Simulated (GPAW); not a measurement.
# Si2Ru (Fm-3m) in GPAW: reference runs

Aim: a first look at Si2Ru with PBE, on the cell as given and on a disturbed one.

All numbers are computed with GPAW 26.7.0; they aren't measurements. Logs are shortened: lines on timing, memory, paths and dates and some standing lists are left out, and cuts for length are marked. The log counts tension as positive stress, the text compression.

## 1. The crystal as given

It takes space group Fm-3m (No. 225, cubic). The conventional cell has a = 5.683 Å, b = 5.683 Å, c = 5.683 Å, α = 90.00°, β = 90.00°, γ = 90.00°. Around Ru (site symmetry m-3m) lie 8 Si at 2.46 Å. Si (site symmetry -43m) is surrounded by 4 Ru at 2.46 Å.

The cell comes from a database or a generator and needn't be the stable form of this composition.

## 2. Single point, PBE

Input file run.py:

```python
from ase import Atoms
from ase.dft.bandgap import bandgap
from ase.io import write
from ase.units import Bohr, GPa
from gpaw import GPAW, PW
from gpaw.elf import elf_from_dft_calculation

atoms = Atoms(['Ru', 'Si', 'Si'],
              cell=[[0.0, 2.841294, 2.841294],
                    [2.841294, 0.0, 2.841294],
                    [2.841294, 2.841294, 0.0]],
              scaled_positions=[[0.0, 0.0, 0.0],
                                [0.75, 0.75, 0.75],
                                [0.25, 0.25, 0.25]],
              pbc=True)

calc = GPAW(mode=PW(600),
            xc='PBE',
            kpts={'size': (8, 8, 8), 'gamma': True},
            occupations={'name': 'fermi-dirac', 'width': 0.05},
            nbands=24,
            convergence={'density': 1e-05, 'energy': 1e-05},
            maxiter=150,
            txt='gpaw.txt')
atoms.calc = calc
energy = atoms.get_potential_energy()
forces = atoms.get_forces()
stress = atoms.get_stress()
calc.write('gs.gpw')
write('result.traj', atoms)
print(f'Energy: {energy:.6f} eV')
print('Forces (eV/A):')
print(forces.round(4))
print('Stress (GPa):', (stress / GPa).round(3))
print('Fermi level:', round(calc.get_fermi_level(), 4), 'eV')
print(f'Gap: {bandgap(calc)[0]:.4f} eV, direct: {bandgap(calc, direct=True)[0]:.4f} eV')

# fields on the real-space grid
write('density.cube', atoms, data=calc.get_pseudo_density() * Bohr**3)
write('potential.cube', atoms, data=calc.get_electrostatic_potential())
write('elf.cube', atoms, data=elf_from_dft_calculation(calc).data)
```

Potentials or basis: GPAW PAW data sets (gpaw-data 1.2.1), pw.

Run with:

```console
> OMP_NUM_THREADS=1 python run.py
```

gpaw.txt:

```text
__  _  _
 | _ |_)|_||  |
 |__||  | ||/\| - 26.7.0

Input parameters:
  mode=PW(ecut=600.0),
  convergence={'density': 1e-05, 'energy': 1e-05},
  kpts=MonkhorstPack(size=(8, 8, 8), gamma=True),
  maxiter=150,
  nbands=24,
  occupations=Occupations(name='fermi-dirac', width=0.05),
  xc=XC(name='PBE')

Diagonalizing LCAO Hamiltonian
Converting LCAO to pw mode

                    Si

           Si

       Ru

Atoms  # Å, Bohr magnetons
|   | symbol |        x |        y |        z |    initial magnetic moments |
|---|--------|----------|----------|----------|-----------------------------|
| 0 |     Ru | 0.000000 | 0.000000 | 0.000000 | ( 0.0000,  0.0000,  0.0000) |
| 1 |     Si | 4.261941 | 4.261941 | 4.261941 | ( 0.0000,  0.0000,  0.0000) |
| 2 |     Si | 1.420647 | 1.420647 | 1.420647 | ( 0.0000,  0.0000,  0.0000) |

Unit cell  # Å
| periodic |        x |        y |        z |  lengths |    angles |
|----------|----------|----------|----------|----------|-----------|
|      yes | 0.000000 | 2.841294 | 2.841294 | 4.018197 | 60.000000 |
|      yes | 2.841294 | 0.000000 | 2.841294 | 4.018197 | 60.000000 |
|      yes | 2.841294 | 2.841294 | 0.000000 | 4.018197 | 60.000000 |

Number of symmetries: 48
Symmetry operations  # r_c * U_cc + t_c -> r_c
|    | kind |            matrix            |
|----|------|------------------------------|
|  0 |  σ   |  1, 0, 0,  1, 0,-1,  1,-1, 0 |
|  1 |  C2  |  1, 0, 0,  1,-1, 0,  1, 0,-1 |
|  2 |  E   |  1, 0, 0,  0, 1, 0,  0, 0, 1 |
|  3 |  σ   |  1, 0, 0,  0, 0, 1,  0, 1, 0 |
|  4 |  C4  |  1, 0,-1,  1, 0, 0,  1,-1, 0 |
|  5 |  S6  |  1, 0,-1,  1,-1, 0,  1, 0, 0 |
|  6 |  σ   |  1, 0,-1,  0, 1,-1,  0, 0,-1 |
|  7 |  C3  |  1, 0,-1,  0, 0,-1,  0, 1,-1 |
|  8 |  S6  |  1,-1, 0,  1, 0, 0,  1, 0,-1 |
|  9 |  C4  |  1,-1, 0,  1, 0,-1,  1, 0, 0 |
| 10 |  C3  |  1,-1, 0,  0,-1, 1,  0,-1, 0 |
| 11 |  σ   |  1,-1, 0,  0,-1, 0,  0,-1, 1 |
| 12 |  σ   |  0, 1, 0,  1, 0, 0,  0, 0, 1 |
| 13 |  C4  |  0, 1, 0,  0, 1,-1, -1, 1, 0 |
| 14 |  C3  |  0, 1, 0,  0, 0, 1,  1, 0, 0 |
| 15 |  S6  |  0, 1, 0, -1, 1, 0,  0, 1,-1 |
| 16 |  C2  |  0, 1,-1,  1, 0,-1,  0, 0,-1 |
| 17 |  σ   |  0, 1,-1,  0, 1, 0, -1, 1, 0 |
| 18 |  S4  |  0, 1,-1,  0, 0,-1,  1, 0,-1 |
| 19 |  C4  |  0, 1,-1, -1, 1, 0,  0, 1, 0 |
| 20 |  C3  |  0, 0, 1,  1, 0, 0,  0, 1, 0 |
| 21 |  σ   |  0, 0, 1,  0, 1, 0,  1, 0, 0 |
| 22 |  S6  |  0, 0, 1,  0,-1, 1, -1, 0, 1 |
| 23 |  C4  |  0, 0, 1, -1, 0, 1,  0,-1, 1 |
| 24 |  S4  |  0, 0,-1,  1, 0,-1,  0, 1,-1 |
| 25 |  C3  |  0, 0,-1,  0, 1,-1,  1, 0,-1 |
| 26 |  C2  |  0, 0,-1,  0,-1, 0, -1, 0, 0 |
| 27 |  S6  |  0, 0,-1, -1, 0, 0,  0,-1, 0 |
| 28 |  S4  |  0,-1, 1,  1,-1, 0,  0,-1, 0 |
| 29 |  C4  |  0,-1, 1,  0, 0, 1, -1, 0, 1 |
| 30 |  C2  |  0,-1, 1,  0,-1, 0,  1,-1, 0 |
| 31 |  σ   |  0,-1, 1, -1, 0, 1,  0, 0, 1 |
| 32 |  C3  |  0,-1, 0,  1,-1, 0,  0,-1, 1 |
| 33 |  S6  |  0,-1, 0,  0, 0,-1, -1, 0, 0 |
| 34 |  S4  |  0,-1, 0,  0,-1, 1,  1,-1, 0 |
| 35 |  C2  |  0,-1, 0, -1, 0, 0,  0, 0,-1 |
| 36 |  C2  | -1, 1, 0,  0, 1, 0,  0, 1,-1 |
| 37 |  S6  | -1, 1, 0,  0, 1,-1,  0, 1, 0 |
| 38 |  S4  | -1, 1, 0, -1, 0, 1, -1, 0, 0 |
| 39 |  C3  | -1, 1, 0, -1, 0, 0, -1, 0, 1 |
| 40 |  S6  | -1, 0, 1,  0, 0, 1,  0,-1, 1 |
| 41 |  C2  | -1, 0, 1,  0,-1, 1,  0, 0, 1 |
| 42 |  C3  | -1, 0, 1, -1, 1, 0, -1, 0, 0 |
| 43 |  S4  | -1, 0, 1, -1, 0, 0, -1, 1, 0 |
| 44 |  C2  | -1, 0, 0,  0, 0,-1,  0,-1, 0 |
| 45 |  i   | -1, 0, 0,  0,-1, 0,  0, 0,-1 |
| 46 |  σ   | -1, 0, 0, -1, 1, 0, -1, 0, 1 |
| 47 |  C2  | -1, 0, 0, -1, 0, 1, -1, 1, 0 |

BZ-sampling:
  Number of BZ points: 512
  Number of IBZ points: 29

  Monkhorst-Pack size: [8, 8, 8]
  Monkhorst-Pack shift: [0.0625, 0.0625, 0.0625]

K-points  # in reciprocal-cell coordinates
|     |                                coordinates |     weight |
|-----|--------------------------------------------|------------|
|   0 | (  0.00000000,   0.00000000,   0.00000000) | 0.00195312 |
|   1 | (  0.12500000,   0.12500000,   0.00000000) | 0.01171875 |
|   2 | (  0.12500000,   0.12500000,   0.12500000) | 0.01562500 |
|   3 | (  0.25000000,   0.12500000,   0.12500000) | 0.02343750 |
|   4 | (  0.25000000,   0.25000000,   0.00000000) | 0.01171875 |
|   5 | (  0.25000000,   0.25000000,   0.12500000) | 0.04687500 |
|   6 | (  0.25000000,   0.25000000,   0.25000000) | 0.01562500 |
|   7 | (  0.37500000,   0.25000000,  -0.37500000) | 0.04687500 |
|   8 | (  0.37500000,   0.25000000,   0.12500000) | 0.04687500 |
|   9 | (  0.37500000,   0.25000000,   0.25000000) | 0.04687500 |
| ... |                                            |            |
|  28 | (  0.50000000,   0.50000000,   0.50000000) | 0.00781250 |

Plane wave coefficients: 1543
Cutoff: 600.0 eV

Spin-components: 1 (collinear spins)
Bands:           24
Projectors:      16
Spin-degeneracy: 2
Datatype:        complex128

Parallelization:
  kpt:    1
  domain: 1
  band:   1

Density:
  Valence electrons: 24.0
  Components: 1
  Grid points: [24 24 24]
  Charge: 0.0  # |e|

Potential:
  Grid points: [24 24 24]

species:
  Ru:
    name:    Ruthenium
    Z:       44.0
    valence: 16
    core:    28
    charge:  0.0  # [|e|]
    compensation charges:
      type: gauss
      rc: 0.39  # [Å]
      lmax: 2
    cutoffs:
      filter: 2.16  # [Å]
      core: 1.30  # [Å]
    projectors
    | kind |    occ | energy [eV] | rcut [Å] |
    |------|--------|-------------|----------|
    |   4s |  2.000 |     -76.316 |    1.281 |
    |   5s |  1.000 |      -4.236 |    1.281 |
    |   4p |  6.000 |     -46.423 |    1.286 |
    |   5p |  0.000 |      -0.913 |    1.286 |
    |   4d |  7.000 |      -5.203 |    1.254 |
    |    d |        |      22.008 |    1.254 |

    Using partial waves for Ru as LCAO basis

  Si:
    name:    Silicon
    Z:       14.0
    valence: 4
    core:    10
    charge:  0.0  # [|e|]
    compensation charges:
      type: gauss
      rc: 0.33  # [Å]
      lmax: 2
    cutoffs:
      filter: 1.86  # [Å]
      core: 2.06  # [Å]
    projectors
    | kind |    occ | energy [eV] | rcut [Å] |
    |------|--------|-------------|----------|
    |   3s |  2.000 |     -10.812 |    1.058 |
    |   3p |  2.000 |      -4.081 |    1.058 |
    |    s |        |      16.399 |    1.058 |
    |    p |        |      23.130 |    1.058 |
    |    d |        |       0.000 |    1.058 |

    Using partial waves for Si as LCAO basis

Reference energy: -139017.813483  # eV

eigensolver:
  PPCG
  Converge bands: occupied
  niter=2

density mixing:
  MSR1-Mixer
  Pratt-step length: 0.05
  Maximum mixing coefficient: 0.75
  Old densities: 10
  SVD Regularization: 0.005
  Good broyden scale: 1.0
  Trust region scale: 1.0
  Backstep threshold: 4.0
  History deletion threshold: 6.0
  Fourier metric: weight=20.0, sigma=0.015

occupation numbers:
  Fermi-Dirac:
    width: 0.0500  # eV

poisson solver:
  ecut: 4800.0  # eV

xc functional:
  name: PBE with 2 nearest neighbor stencil

convergence criteria:
- Maximum integral of absolute [dens]ity change: 1e-05 electrons / valence electron
- Maximum [total energy] change in last 3 cyles: 1e-05 eV / valence electron
- Maximum integral of absolute [eigenst]ate change: 4e-08 eV^2 / valence electron
maximum number of iterations: 150

SCF iterations
|iter     | |      energy | eigst |  dens |
|---------|-|-------------|-------|-------|
|iter:   1| |  -21.345667 | +0.46 |       |
|iter:   2| |  -21.217723 | -2.27 | -1.06 |
|iter:   3| |  -20.951889 | -2.16 | -1.11 |
|iter:   4| |  -20.928240 | -3.16 | -1.44 |
|iter:   5| |  -20.923950 | -3.39 | -1.84 |
|iter:   6| |  -20.924067 | -4.61 | -2.57 |
|iter:   7| |  -20.924100c| -5.69 | -3.23 |
|iter:   8| |  -20.924099c| -7.67c| -4.05 |
|iter:   9| |  -20.924098c| -7.63c| -4.73 |
|iter:  10| |  -20.924098c| -8.24c| -5.32c|

Converged in 10 steps
Energy contributions relative to reference atoms: (reference = -139017.813483)

Energy contributions:
  Kinetic:           7.848503
  Coulomb:          -8.171630
  Zero:             -0.215420
  External:          0.000000
  Xc:              -20.376363
  Entropy:          -0.018377
  Spinorbit:         0.000000
  ----------------------------
  Free energy:     -20.933287
  Extrapolated:    -20.924098

dipole moment: (-19.766327, -19.766327, -19.766327)  # |e|*Ang

Fermi level: 9.237
Eigenvalues  # (at kpt = [0.000, 0.000, 0.000])
| band index |      eig [eV] | occ [0-2] |
|------------|---------------|-----------|
|          0 |       -62.951 |     2.000 |
|        ... |               |           |
|          3 |       -33.067 |     2.000 |
|          4 |        -2.816 |     2.000 |
|          5 |         4.306 |     2.000 |
|          6 |         4.306 |     2.000 |
|          7 |         4.306 |     2.000 |
|          8 |         7.055 |     2.000 |
[... 8 lines left out ...]
|         17 |        14.427 |     0.000 |
|         18 |        14.427 |     0.000 |
|        ... |               |           |
|         23 |        23.762 |     0.000 |

No gap
No difference between direct/indirect transitions

Forces  # eV/Ang
|        x |       y |        z |
|----------|---------|----------|
| -0.00000 | 0.00000 | -0.00000 |  # Ru   0
| -0.00000 | 0.00000 |  0.00000 |  # Si   1
|  0.00000 | 0.00000 | -0.00000 |  # Si   2

Stress tensor  # eV/Ang^3
|         x |         y |         z |
|-----------|-----------|-----------|
| -0.000897 |  0.000000 |  0.000000 |
|  0.000000 | -0.000897 | -0.000000 |
|  0.000000 | -0.000000 | -0.000897 |

# Writing to gs.gpw (mode='')
```

Wall time 21 s (1 thread of Arm Neoverse V2, shared host); peak memory 0.17 GiB.

What came out:

| Property | Result |
| --- | --- |
| Free energy | -20.9333 eV |
| Pressure | 0.1 GPa |
| Band gap on the k mesh | none (metal or under the smearing width) |

## 3. Single point, PBE (atoms moved at random, drawn with an rms of 0.05 Å)

run.py, as its differences from that of step 2:

```diff
@@ -3,5 +3,4 @@
 from ase.io import write
-from ase.units import Bohr, GPa
+from ase.units import GPa
 from gpaw import GPAW, PW
-from gpaw.elf import elf_from_dft_calculation
 
@@ -11,5 +10,5 @@
                     [2.841294, 2.841294, 0.0]],
-              scaled_positions=[[0.0, 0.0, 0.0],
-                                [0.75, 0.75, 0.75],
-                                [0.25, 0.25, 0.25]],
+              scaled_positions=[[0.006668, -0.015414, 0.003023],
+                                [0.746633, 0.755004, 0.748766],
+                                [0.260682, 0.239629, 0.261744]],
               pbc=True)
@@ -36,6 +35 @@
 print(f'Gap: {bandgap(calc)[0]:.4f} eV, direct: {bandgap(calc, direct=True)[0]:.4f} eV')
-
-# fields on the real-space grid
-write('density.cube', atoms, data=calc.get_pseudo_density() * Bohr**3)
-write('potential.cube', atoms, data=calc.get_electrostatic_potential())
-write('elf.cube', atoms, data=elf_from_dft_calculation(calc).data)
```

Potentials or basis: GPAW PAW data sets (gpaw-data 1.2.1), pw.

Run with:

```console
> OMP_NUM_THREADS=1 python run.py
```

gpaw.txt:

```text
__  _  _
 | _ |_)|_||  |
 |__||  | ||/\| - 26.7.0

Input parameters:
  mode=PW(ecut=600.0),
  convergence={'density': 1e-05, 'energy': 1e-05},
  kpts=MonkhorstPack(size=(8, 8, 8), gamma=True),
  maxiter=150,
  nbands=24,
  occupations=Occupations(name='fermi-dirac', width=0.05),
  xc=XC(name='PBE')

Diagonalizing LCAO Hamiltonian
Converting LCAO to pw mode

                    Si

           Si

       Ru

Atoms  # Å, Bohr magnetons
|   | symbol |         x |        y |         z |    initial magnetic moments |
|---|--------|-----------|----------|-----------|-----------------------------|
| 0 |     Ru | -0.035206 | 0.027535 | -0.024850 | ( 0.0000,  0.0000,  0.0000) |
| 1 |     Si |  4.272653 | 4.248868 |  4.266592 | ( 0.0000,  0.0000,  0.0000) |
| 2 |     Si |  1.424548 | 1.484366 |  1.421531 | ( 0.0000,  0.0000,  0.0000) |

Unit cell  # Å
| periodic |        x |        y |        z |  lengths |    angles |
|----------|----------|----------|----------|----------|-----------|
|      yes | 0.000000 | 2.841294 | 2.841294 | 4.018197 | 60.000000 |
|      yes | 2.841294 | 0.000000 | 2.841294 | 4.018197 | 60.000000 |
|      yes | 2.841294 | 2.841294 | 0.000000 | 4.018197 | 60.000000 |

Number of symmetries: 1
Symmetry operations  # r_c * U_cc + t_c -> r_c
|   | kind |            matrix            |
|---|------|------------------------------|
| 0 |  E   |  1, 0, 0,  0, 1, 0,  0, 0, 1 |

BZ-sampling:
  Number of BZ points: 512
  Number of IBZ points: 260

  Monkhorst-Pack size: [8, 8, 8]
  Monkhorst-Pack shift: [0.0625, 0.0625, 0.0625]

K-points  # in reciprocal-cell coordinates
|     |                                coordinates |     weight |
|-----|--------------------------------------------|------------|
|   0 | (  0.00000000,   0.00000000,   0.00000000) | 0.00195312 |
|   1 | (  0.00000000,   0.00000000,   0.12500000) | 0.00390625 |
|   2 | (  0.00000000,   0.00000000,   0.25000000) | 0.00390625 |
|   3 | (  0.00000000,   0.00000000,   0.37500000) | 0.00390625 |
|   4 | (  0.00000000,   0.00000000,   0.50000000) | 0.00195312 |
|   5 | (  0.00000000,   0.12500000,  -0.37500000) | 0.00390625 |
|   6 | (  0.00000000,   0.12500000,  -0.25000000) | 0.00390625 |
|   7 | (  0.00000000,   0.12500000,  -0.12500000) | 0.00390625 |
|   8 | (  0.00000000,   0.12500000,   0.00000000) | 0.00390625 |
|   9 | (  0.00000000,   0.12500000,   0.12500000) | 0.00390625 |
| ... |                                            |            |
| 259 | (  0.50000000,   0.50000000,   0.50000000) | 0.00195312 |

Plane wave coefficients: 1543
Cutoff: 600.0 eV

Spin-components: 1 (collinear spins)
Bands:           24
Projectors:      16
Spin-degeneracy: 2
Datatype:        complex128

Parallelization:
  kpt:    1
  domain: 1
  band:   1

Density:
  Valence electrons: 24.0
  Components: 1
  Grid points: [24 24 24]
  Charge: 0.0  # |e|

Potential:
  Grid points: [24 24 24]

species:
  Ru:
    name:    Ruthenium
    Z:       44.0
    valence: 16
    core:    28
    charge:  0.0  # [|e|]
    compensation charges:
      type: gauss
      rc: 0.39  # [Å]
      lmax: 2
    cutoffs:
      filter: 2.16  # [Å]
      core: 1.30  # [Å]
    projectors
    | kind |    occ | energy [eV] | rcut [Å] |
    |------|--------|-------------|----------|
    |   4s |  2.000 |     -76.316 |    1.281 |
    |   5s |  1.000 |      -4.236 |    1.281 |
    |   4p |  6.000 |     -46.423 |    1.286 |
    |   5p |  0.000 |      -0.913 |    1.286 |
    |   4d |  7.000 |      -5.203 |    1.254 |
    |    d |        |      22.008 |    1.254 |

    Using partial waves for Ru as LCAO basis

  Si:
    name:    Silicon
    Z:       14.0
    valence: 4
    core:    10
    charge:  0.0  # [|e|]
    compensation charges:
      type: gauss
      rc: 0.33  # [Å]
      lmax: 2
    cutoffs:
      filter: 1.86  # [Å]
      core: 2.06  # [Å]
    projectors
    | kind |    occ | energy [eV] | rcut [Å] |
    |------|--------|-------------|----------|
    |   3s |  2.000 |     -10.812 |    1.058 |
    |   3p |  2.000 |      -4.081 |    1.058 |
    |    s |        |      16.399 |    1.058 |
    |    p |        |      23.130 |    1.058 |
    |    d |        |       0.000 |    1.058 |

    Using partial waves for Si as LCAO basis

Reference energy: -139017.813483  # eV

eigensolver:
  PPCG
  Converge bands: occupied
  niter=2

density mixing:
  MSR1-Mixer
  Pratt-step length: 0.05
  Maximum mixing coefficient: 0.75
  Old densities: 10
  SVD Regularization: 0.005
  Good broyden scale: 1.0
  Trust region scale: 1.0
  Backstep threshold: 4.0
  History deletion threshold: 6.0
  Fourier metric: weight=20.0, sigma=0.015

occupation numbers:
  Fermi-Dirac:
    width: 0.0500  # eV

poisson solver:
  ecut: 4800.0  # eV

xc functional:
  name: PBE with 2 nearest neighbor stencil

convergence criteria:
- Maximum integral of absolute [dens]ity change: 1e-05 electrons / valence electron
- Maximum [total energy] change in last 3 cyles: 1e-05 eV / valence electron
- Maximum integral of absolute [eigenst]ate change: 4e-08 eV^2 / valence electron
maximum number of iterations: 150

SCF iterations
|iter     | |      energy | eigst |  dens |
|---------|-|-------------|-------|-------|
|iter:   1| |  -21.328480 | +0.45 |       |
|iter:   2| |  -21.198207 | -2.27 | -1.06 |
|iter:   3| |  -20.930661 | -2.16 | -1.11 |
|iter:   4| |  -20.907670 | -3.14 | -1.44 |
|iter:   5| |  -20.902349 | -3.33 | -1.82 |
|iter:   6| |  -20.902451 | -4.61 | -2.55 |
|iter:   7| |  -20.902490c| -5.58 | -3.17 |
|iter:   8| |  -20.902489c| -7.64c| -4.02 |
|iter:   9| |  -20.902488c| -8.07c| -4.55 |
|iter:  10| |  -20.902488c| -8.38c| -5.29c|

Converged in 10 steps
Energy contributions relative to reference atoms: (reference = -139017.813483)

Energy contributions:
  Kinetic:           8.296029
  Coulomb:          -8.535303
  Zero:             -0.217551
  External:          0.000000
  Xc:              -20.436037
  Entropy:          -0.019252
  Spinorbit:         0.000000
  ----------------------------
  Free energy:     -20.912114
  Extrapolated:    -20.902488

dipole moment: (-0.410193, -19.200263, -0.309818)  # |e|*Ang

Fermi level: 9.254
Eigenvalues  # (at kpt = [0.000, 0.000, 0.000])
| band index |      eig [eV] | occ [0-2] |
|------------|---------------|-----------|
|          0 |       -62.946 |     2.000 |
|        ... |               |           |
|          3 |       -33.042 |     2.000 |
|          4 |        -2.821 |     2.000 |
|          5 |         4.257 |     2.000 |
|          6 |         4.296 |     2.000 |
|          7 |         4.359 |     2.000 |
|          8 |         7.050 |     2.000 |
[... 8 lines left out ...]
|         17 |        14.435 |     0.000 |
|         18 |        14.445 |     0.000 |
|        ... |               |           |
|         23 |        23.721 |     0.000 |

No gap
No difference between direct/indirect transitions

Forces  # eV/Ang
|        x |        y |        z |
|----------|----------|----------|
|  0.32870 | -0.01248 |  0.17286 |  # Ru   0
| -0.18892 |  0.28164 | -0.09897 |  # Si   1
| -0.13981 | -0.26917 | -0.07391 |  # Si   2

Stress tensor  # eV/Ang^3
|         x |         y |         z |
|-----------|-----------|-----------|
| -0.003476 | -0.000697 |  0.017248 |
| -0.000697 | -0.002888 | -0.001549 |
|  0.017248 | -0.001549 | -0.003662 |

# Writing to gs.gpw (mode='')
```

stdout:

```text
Energy: -20.902488 eV
Forces (eV/A):
[[ 0.3287 -0.0125  0.1729]
 [-0.1889  0.2816 -0.099 ]
 [-0.1398 -0.2692 -0.0739]]
Stress (GPa): [-0.557 -0.463 -0.587 -0.248  2.763 -0.112]
Fermi level: 9.2535 eV
Gap: 0.0000 eV, direct: 0.0000 eV
```

Run time: 2.9 min. Hardware: 1 thread of Arm Neoverse V2, shared host; peak memory 0.39 GiB.

What came out:

| Property | Result |
| --- | --- |
| Free energy | -20.9121 eV |
| Pressure | 0.5 GPa |
| Largest force | 0.372 eV/Å |
| Band gap on the k mesh | none (metal or under the smearing width) |

Forces on the atoms (eV/Å):
```
Ru   0.329 -0.012  0.173
Si  -0.189  0.282 -0.099
Si  -0.140 -0.269 -0.074
```

Stress tensor (GPa, compression positive):
```
 0.56  0.11 -2.76
 0.11  0.46  0.25
-2.76  0.25  0.59
```

Levels at points of the mesh, in eV from the Fermi level:
| k point | band 10 | band 11 | band 12 | band 13 | band 14 | band 15 |
| --- | --- | --- | --- | --- | --- | --- |
| (0.00, 0.00, 0.00) | -2.19 | -1.46 | 4.02 | 4.18 | 4.31 | 4.46 |
| (0.00, 0.00, 0.50) | -1.82 | -1.75 | -0.45 | -0.13 | 1.54 | 4.92 |
| (0.00, 0.50, 0.00) | -1.76 | -1.69 | -0.25 | 0.04 | 1.38 | 4.80 |
| (0.00, 0.50, 0.50) | -2.36 | -2.32 | -1.57 | -1.28 | 3.05 | 4.64 |
| (0.50, 0.00, 0.00) | -1.82 | -1.76 | -0.45 | -0.14 | 1.55 | 4.92 |
| (0.50, 0.00, 0.50) | -2.42 | -2.25 | -1.59 | -1.29 | 3.05 | 4.66 |
| (0.50, 0.50, 0.00) | -2.37 | -2.33 | -1.57 | -1.28 | 3.05 | 4.65 |
| (0.50, 0.50, 0.50) | -1.77 | -1.69 | -0.30 | 0.04 | 1.40 | 4.81 |
